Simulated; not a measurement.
# SiH2Br (doublet): correlated methods under varied settings at distance Br1–H2 along a hydrogen transfer = 1.321 Å

Aim: run SiH2Br (doublet) at one geometry under a spread of methods and options, and see what each costs and gives.

The runs use an electronic-structure code, Gaussian basis; the settings change from run to run.

10 further runs of the same task are left out: 8 that didn't finish, 2 set aside as unsound or not needed.

## Step 1: What is computed

The geometry derives from fragments relaxed apart (PBE0/def2-TZVP) and kept rigid, so it is no stationary point. A hydrogen atom is moved between rigid fragments. No spin-orbit coupling is included. The filled d shell of Br may be among the frozen orbitals whatever the setting's name suggests; the logs give the count.

4 atoms, charge 0, spin multiplicity 2.

Atoms are counted from 1 here; the program's logs count them from 0.

Bond lengths: Br1–H2 1.321 Å, Si3–H4 1.532 Å.

## Step 2: HF/cc-pVDZ

Input file in.yaml:

```yaml
crystal:
  periodic: [false, false, false]
  atoms:
    - {symbol: Br, position_ang: [-2.264359, 0.369878, 0.000000]}
    - {symbol: H, position_ang: [-0.943359, 0.369878, 0.000000]}
    - {symbol: Si, position_ang: [1.405641, 0.369878, 0.000000]}
    - {symbol: H, position_ang: [1.802076, -1.109635, 0.000000]}
basis:
  gaussian: {orbitals: cc-pVDZ}
magnetization: {spin_polarized: false, initial_magnetization: 1}
hamiltonian: {xc: hf}
output: {forces: true, orbitals: {seedname: orbitals}}
```

Launch:

```
$ dft run in.yaml --threads 1 --pin off --events-out ev --progress --plain --max-ram 2393MiB
```

What it wrote:

```text
Functional definition: HF
  name "HF"
  cite "Fock, Z. Phys. 61, 126 (1930) doi:10.1007/BF01340294"
  parent pbe
  exchange = exact_x
  correlation = 0
588 factors; integrals over basis functions are off by at most 1.3e-3 eV
mean field evaluation 1: about -77888.5829 eV, gradient 1.1e1 eV
mean field evaluation 2: about -77888.5838 eV, gradient 1.1e1 eV
mean field evaluation 4: about -77889.3689 eV, gradient 1.2e0 eV
mean field evaluation 8: about -77889.3788 eV, gradient 8.5e-4 eV
mean field evaluation 16: about -77889.2952 eV, gradient 3.6e0 eV
mean field evaluation 32: about -77889.3406 eV, gradient 1.3e-2 eV
mean field evaluation 64: about -77889.3684 eV, gradient 1.7e-1 eV
mean field -77889.37877826 eV, -2862.3818747840 hartree, gradient 4.2e-6 eV, S^2 0.750000; 4 other end points of the search recorded, 0 dependent functions left out
the calculation of the forces begins
reference -77889.37877826 eV, -2862.3818747840 hartree; 26, 25 occupied and 29, 30 virtual orbitals, 588 factors
Total energy: -77889.37877826 eV, -2862.3818747840 hartree
Atom 0 at    -2.264359     0.369878     0.000000 Å, force    -4.041466    -0.022998    -0.000000 eV/Å
Atom 1 at    -0.943359     0.369878     0.000000 Å, force     3.304656     0.045788     0.000000 eV/Å
Atom 2 at     1.405641     0.369878     0.000000 Å, force     0.751772    -0.137032    -0.000000 eV/Å
Atom 3 at     1.802076    -1.109635     0.000000 Å, force    -0.014962     0.114241     0.000000 eV/Å
Dipole moment:     0.374184    -0.049336    -0.000000 e Å
```

Wall time 2.3 s (1 thread of Arm Neoverse V1, shared host).

## Step 3: BCCD(T) on ROHF/6-31G*

in.yaml, as its differences from that of step 2:

```diff
@@ -8,5 +8,6 @@
 basis:
-  gaussian: {orbitals: cc-pVDZ}
+  gaussian: {orbitals: "6-31G*"}
 magnetization: {spin_polarized: false, initial_magnetization: 1}
-hamiltonian: {xc: hf}
-output: {forces: true, orbitals: {seedname: orbitals}}
+correlation: {method: bccd_t, electrons: outside_noble_gas}
+accuracy: high
+scf: {omitted_lower_state_checks: [cluster_reference]}
```

Launched as before.

What it wrote, shortened:

```text
Functional definition: HF
  name "HF"
  cite "Fock, Z. Phys. 61, 126 (1930) doi:10.1007/BF01340294"
  parent pbe
[...]
945 factors; integrals over basis functions are off by at most 4.7e-9 eV
[...]
mean field -77881.08743822 eV, -2862.0771736576 hartree, gradient 7.2e-8 eV, S^2 0.750000; 6 other end points of the search recorded, 0 dependent functions left out
19 core orbitals not correlated: weight in the atoms' cores, before any rotation towards them, 1.000 or more for the frozen orbitals, at most 0.000 for the correlated occupied ones
reference -77881.08743822 eV, -2862.0771736576 hartree; 7, 6 occupied and 32, 33 virtual orbitals, 945 factors
second order -4.79781711 eV of doubles, -0.05740269 eV of singles
cycle   1  -5.54205850 eV  change   -6.9e-1 eV  update   6.6e-2
[...]
cycle  24  -5.79911082 eV  change   6.0e-10 eV  update   1.2e-9
perturbative correction -0.10445713 eV, -0.0038387286 hartree
Total energy: -77886.99100617 eV, -2862.2941257782 hartree
Checks for a lower state left out: cluster_reference
```

It took 6.5 s on 1 thread of Arm Neoverse V1, shared host.

From the report: correlation -5.9036 eV; largest double amplitude 0.08.

## Step 4: FCI/STO-3G

in.yaml, as its differences from that of step 3:

```diff
@@ -8,6 +8,4 @@
 basis:
-  gaussian: {orbitals: "6-31G*"}
+  gaussian: {orbitals: STO-3G}
 magnetization: {spin_polarized: false, initial_magnetization: 1}
-correlation: {method: bccd_t, electrons: outside_noble_gas}
-accuracy: high
-scf: {omitted_lower_state_checks: [cluster_reference]}
+correlation: {method: fci, electrons: valence}
```

The command is unchanged.

What it wrote, shortened:

```text
Functional definition: HF
  name "HF"
  cite "Fock, Z. Phys. 61, 126 (1930) doi:10.1007/BF01340294"
  parent pbe
[...]
377 factors; integrals over basis functions are off by at most 6.7e-8 eV
[...]
mean field -77043.06940638 eV, -2831.2805790163 hartree, gradient 2.5e-6 eV, S^2 0.750000; 6 other end points of the search recorded, 0 dependent functions left out
[...]
determinant -77043.06940638 eV, -2831.2805790163 hartree, with singles and doubles -77044.48726372 eV, -2831.3326843126 hartree
determinant -77042.92876689 eV, -2831.2754106104 hartree, with singles and doubles -77044.37348426 eV, -2831.3285029945 hartree
determinant -77043.06940638 eV, -2831.2805790163 hartree, with singles and doubles -77044.48738485 eV, -2831.3326887640 hartree
determinant -77042.92876689 eV, -2831.2754106104 hartree, with singles and doubles -77044.37350898 eV, -2831.3285039030 hartree
14 core orbitals not correlated: weight in the atoms' cores, before any rotation towards them, 1.000 or more for the frozen orbitals, at most 0.000 for the correlated occupied ones
reference -77043.06940638 eV, -2831.2805790163 hartree; 12, 11 occupied and 3, 4 virtual orbitals, 377 factors
state -77044.49057846 eV, -2831.3328061269 hartree
Total energy: -77044.49057846 eV, -2831.3328061269 hartree
```

It took 2.6 s on 1 thread of Arm Neoverse V1, shared host.

From the report: 310,387 determinants, symmetry A'.

## Step 5: MRCISD+Q(13,8)/STO-3G

in.yaml, as its differences from that of step 4:

```diff
@@ -8,4 +8,4 @@
 basis:
-  gaussian: {orbitals: STO-3G}
+  gaussian: {orbitals: STO-3G, fitting: {mean_field: def2-universal-jkfit}}
 magnetization: {spin_polarized: false, initial_magnetization: 1}
-correlation: {method: fci, electrons: valence}
+correlation: {method: fic_mrcisd_q, electrons: outside_noble_gas, active_space: {window: {electrons: 13, orbitals: 8}, states: [{multiplicity: 2, weights: [1, 0.5]}, {multiplicity: 4, weights: [1]}]}}
```

The command is unchanged.

What it wrote, shortened:

```text
Functional definition: HF
  name "HF"
  cite "Fock, Z. Phys. 61, 126 (1930) doi:10.1007/BF01340294"
  parent pbe
[...]
430 factors; integrals over basis functions are off by at most 1.8e-2 eV
[...]
mean field -77043.07667372 eV, -2831.2808460861 hartree, gradient 1.4e-6 eV, S^2 0.750000; 6 other end points of the search recorded, 0 dependent functions left out
reference -77043.07667372 eV, -2831.2808460861 hartree; 26, 25 occupied and 3, 4 virtual orbitals, 430 factors
state -77043.44017467 eV, -2831.2942044998 hartree
state -77043.29068668 eV, -2831.2887109173 hartree
contracted CI cycle   1: correlation 0.00000000 eV, 0.0000000000 hartree, residual 6.10e0 eV
contracted CI cycle   2: correlation -1.00571906 eV, -0.0369594937 hartree, residual 1.05e0 eV
contracted CI cycle   3: correlation -1.03790918 eV, -0.0381424588 hartree, residual 2.13e-1 eV
[...]
contracted CI cycle   6: correlation -1.07222333 eV, -0.0394034808 hartree, residual 2.32e-3 eV
contracted CI cycle   7: correlation -1.07222348 eV, -0.0394034859 hartree, residual 5.24e-4 eV
state -77043.29068668 eV, -2831.2887109173 hartree; corrected -77044.39793064 eV, -2831.3294013826 hartree
state -77041.42910666 eV, -2831.2202991137 hartree
contracted CI cycle   1: correlation 0.00000000 eV, 0.0000000000 hartree, residual 5.99e0 eV
contracted CI cycle   2: correlation -1.05975653 eV, -0.0389453340 hartree, residual 1.00e0 eV
contracted CI cycle   3: correlation -1.08649816 eV, -0.0399280710 hartree, residual 1.75e-1 eV
contracted CI cycle   4: correlation -1.08742916 eV, -0.0399622844 hartree, residual 3.34e-2 eV
contracted CI cycle   5: correlation -1.08746441 eV, -0.0399635800 hartree, residual 6.58e-3 eV
contracted CI cycle   6: correlation -1.08746564 eV, -0.0399636251 hartree, residual 1.33e-3 eV
state -77041.42910666 eV, -2831.2202991137 hartree; corrected -77042.55676790 eV, -2831.2617398999 hartree
Total energy: -77043.70713193 eV, -2831.3040149980 hartree
```

It took 2.4 s on 1 thread of Arm Neoverse V1, shared host.

From the report: 120 determinants; active occupations (of the averaged states) 2.00, 2.00, 2.00, 2.00, 2.00, 1.58, 0.81, 0.62.

## Step 6: CASSCF(11,7)/6-31G

Input file in.yaml:

```yaml
crystal:
  periodic: [false, false, false]
  atoms:
    - {symbol: Br, position_ang: [-2.264359, 0.369878, 0.000000]}
    - {symbol: H, position_ang: [-0.943359, 0.369878, 0.000000]}
    - {symbol: Si, position_ang: [1.405641, 0.369878, 0.000000]}
    - {symbol: H, position_ang: [1.802076, -1.109635, 0.000000]}
basis:
  gaussian: {orbitals: 6-31G}
magnetization: {spin_polarized: false, initial_magnetization: 1}
correlation: {active_space: {window: {electrons: 11, orbitals: 7}}}
```

Same command.

What it wrote:

```text
Functional definition: HF
  name "HF"
  cite "Fock, Z. Phys. 61, 126 (1930) doi:10.1007/BF01340294"
  parent pbe
  exchange = exact_x
  correlation = 0
463 factors; integrals over basis functions are off by at most 5.9e-4 eV
mean field evaluation 1: about -77878.2367 eV, gradient 1.2e1 eV
mean field evaluation 2: about -77878.2380 eV, gradient 1.2e1 eV
mean field evaluation 4: about -77879.0238 eV, gradient 1.3e0 eV
mean field evaluation 8: about -77879.0300 eV, gradient 1.1e-3 eV
mean field evaluation 16: about -77878.9957 eV, gradient 2.4e-6 eV
mean field evaluation 32: about -77879.0131 eV, gradient 6.5e-2 eV
mean field -77879.03002462 eV, -2862.0015651024 hartree, gradient 2.3e-6 eV, S^2 0.750000; 6 other end points of the search recorded, 0 dependent functions left out
reference -77879.03002462 eV, -2862.0015651024 hartree; 26, 25 occupied and 20, 21 virtual orbitals, 463 factors
state -77879.53797786 eV, -2862.0202320397 hartree
Total energy: -77879.53797786 eV, -2862.0202320397 hartree
```

Run time: 7.5 s. Hardware: 1 thread of Arm Neoverse V1, shared host.

From the report: 147 determinants; active occupations 2.00, 2.00, 2.00, 2.00, 1.97, 1.00, 0.03.

## Step 7: CCSD(T) on ROHF/def2-mTZVP

in.yaml, as its differences from that of step 6:

```diff
@@ -8,4 +8,5 @@
 basis:
-  gaussian: {orbitals: 6-31G}
+  gaussian: {orbitals: def2-mTZVP}
 magnetization: {spin_polarized: false, initial_magnetization: 1}
-correlation: {active_space: {window: {electrons: 11, orbitals: 7}}}
+correlation: {method: ccsd_t, electrons: outside_noble_gas}
+output: {forces: true}
```

Same command.

What it wrote, shortened:

```text
Functional definition: HF
  name "HF"
  cite "Fock, Z. Phys. 61, 126 (1930) doi:10.1007/BF01340294"
  parent pbe
[...]
574 factors; integrals over basis functions are off by at most 7.4e-4 eV
[...]
mean field -77889.90744745 eV, -2862.4013030182 hartree, gradient 7.0e-6 eV, S^2 0.750000; 6 other end points of the search recorded, 0 dependent functions left out
[...]
determinant -77889.90744745 eV, -2862.4013030182 hartree, with singles and doubles -77896.07153766 eV, -2862.6278291553 hartree
determinant -77889.86369635 eV, -2862.3996951951 hartree, with singles and doubles -77896.00947911 eV, -2862.6255485456 hartree
determinant -77889.90744745 eV, -2862.4013030182 hartree, with singles and doubles -77896.07889170 eV, -2862.6280994111 hartree
determinant -77889.86369635 eV, -2862.3996951951 hartree, with singles and doubles -77896.01483417 eV, -2862.6257453404 hartree
[...]
19 core orbitals not correlated: weight in the atoms' cores, before any rotation towards them, 1.000 or more for the frozen orbitals, at most 0.000 for the correlated occupied ones
reference -77889.90744745 eV, -2862.4013030182 hartree; 7, 6 occupied and 38, 39 virtual orbitals, 574 factors
second order -5.18631647 eV of doubles, -0.05521731 eV of singles
cycle   1  -6.17144493 eV  change   -6.8e-7 eV  update   1.8e-6
[...]
cycle   8  -6.17144522 eV  change   -1.5e-8 eV  update   2.0e-8
perturbative correction -0.12941976 eV, -0.0047560885 hartree
[...]
Total energy: -77896.20831243 eV, -2862.6328555353 hartree
Atom 0 at    -2.264359     0.369878     0.000000 Å, force    -4.465371    -0.019008    -0.000000 eV/Å
Atom 1 at    -0.943359     0.369878     0.000000 Å, force     3.955583     0.052126     0.000000 eV/Å
Atom 2 at     1.405641     0.369878     0.000000 Å, force     0.468337    -0.011316    -0.000000 eV/Å
Atom 3 at     1.802076    -1.109635     0.000000 Å, force     0.041451    -0.021801    -0.000000 eV/Å
Dipole moment:     0.375880    -0.032871     0.000000 e Å
```

Run time: 17 s. Hardware: 1 thread of Arm Neoverse V1, shared host.

From the report: correlation -6.3009 eV; T1 0.014; largest double amplitude 0.07.

## Step 8: CCSDT on ROHF/cc-pVDZ

in.yaml, as its differences from that of step 7:

```diff
@@ -8,5 +8,4 @@
 basis:
-  gaussian: {orbitals: def2-mTZVP}
+  gaussian: {orbitals: cc-pVDZ}
 magnetization: {spin_polarized: false, initial_magnetization: 1}
-correlation: {method: ccsd_t, electrons: outside_noble_gas}
-output: {forces: true}
+correlation: {method: ccsdt, electrons: outside_noble_gas}
```

Launched as before.

What it wrote, shortened:

```text
Functional definition: HF
  name "HF"
  cite "Fock, Z. Phys. 61, 126 (1930) doi:10.1007/BF01340294"
  parent pbe
[...]
1027 factors; integrals over basis functions are off by at most 2.0e-7 eV
[...]
mean field -77889.37883106 eV, -2862.3818767243 hartree, gradient 3.1e-6 eV, S^2 0.750000; 7 other end points of the search recorded, 0 dependent functions left out
[...]
determinant -77889.37883106 eV, -2862.3818767243 hartree, with singles and doubles -77895.82224057 eV, -2862.6186676563 hartree
determinant -77889.34067870 eV, -2862.3804746508 hartree, with singles and doubles -77895.78308079 eV, -2862.6172285610 hartree
determinant -77889.37883106 eV, -2862.3818767243 hartree, with singles and doubles -77895.82212046 eV, -2862.6186632424 hartree
determinant -77889.34067870 eV, -2862.3804746508 hartree, with singles and doubles -77895.78290680 eV, -2862.6172221669 hartree
[...]
19 core orbitals not correlated: weight in the atoms' cores, before any rotation towards them, 1.000 or more for the frozen orbitals, at most 0.000 for the correlated occupied ones
reference -77889.37883106 eV, -2862.3818767243 hartree; 7, 6 occupied and 29, 30 virtual orbitals, 1027 factors
second order -5.35766837 eV of doubles, -0.06516974 eV of singles
cycle   1  -6.16392377 eV  change   -7.4e-1 eV  update   7.3e-2
[...]
cycle  19  -6.57961972 eV  change    1.5e-7 eV  update   1.3e-6
Total energy: -77895.95845078 eV, -2862.6236732891 hartree
```

Run time: 23 s. Hardware: 1 thread of Arm Neoverse V1, shared host; peak memory 0.25 GiB.

From the report: correlation -6.5796 eV; T1 0.015; largest double amplitude 0.08.

## Step 9: All runs side by side

Where basis and cores are those of an earlier UCCSDT(Q)/cc-pVDZ run (-77895.9669 eV), and the state is the same kind, the miss against it is given.

| level | correlated | functions | energy (eV) | from UCCSDT(Q) (meV) | time |
| --- | --- | --- | --- | --- | --- |
| HF/cc-pVDZ |  | 55 | -77889.3788 | 6588.1 | 2.3 s |
| BCCD(T) on ROHF/6-31G* | outside noble gas | 58 | -77886.9910 |  | 6.5 s |
| FCI/STO-3G | valence | 29 | -77044.4906 |  | 2.6 s |
| MRCISD+Q(13,8)/STO-3G (mean of several states) | outside noble gas | 29 | -77043.7071 |  | 2.4 s |
| CASSCF(11,7)/6-31G |  | 46 | -77879.5380 |  | 7.5 s |
| CCSD(T) on ROHF/def2-mTZVP | outside noble gas | 64 | -77896.2083 |  | 17 s |
| CCSDT on ROHF/cc-pVDZ | outside noble gas | 55 | -77895.9585 | 8.4 | 23 s |

## Step 10: Results

| quantity | value |
| --- | --- |
| runs | 7 |
| quickest | HF/cc-pVDZ, 2.3 s |
| slowest | CCSDT on ROHF/cc-pVDZ, 23 s |

**Reading.** Total energies in different bases, with other cores or another treatment of relativity can't be set against each other. CCSDT on ROHF/cc-pVDZ took 10 times as long as HF/cc-pVDZ; the jobs differ in more than the method. Hartree-Fock, CASSCF and CASCI lack dynamic correlation by design.
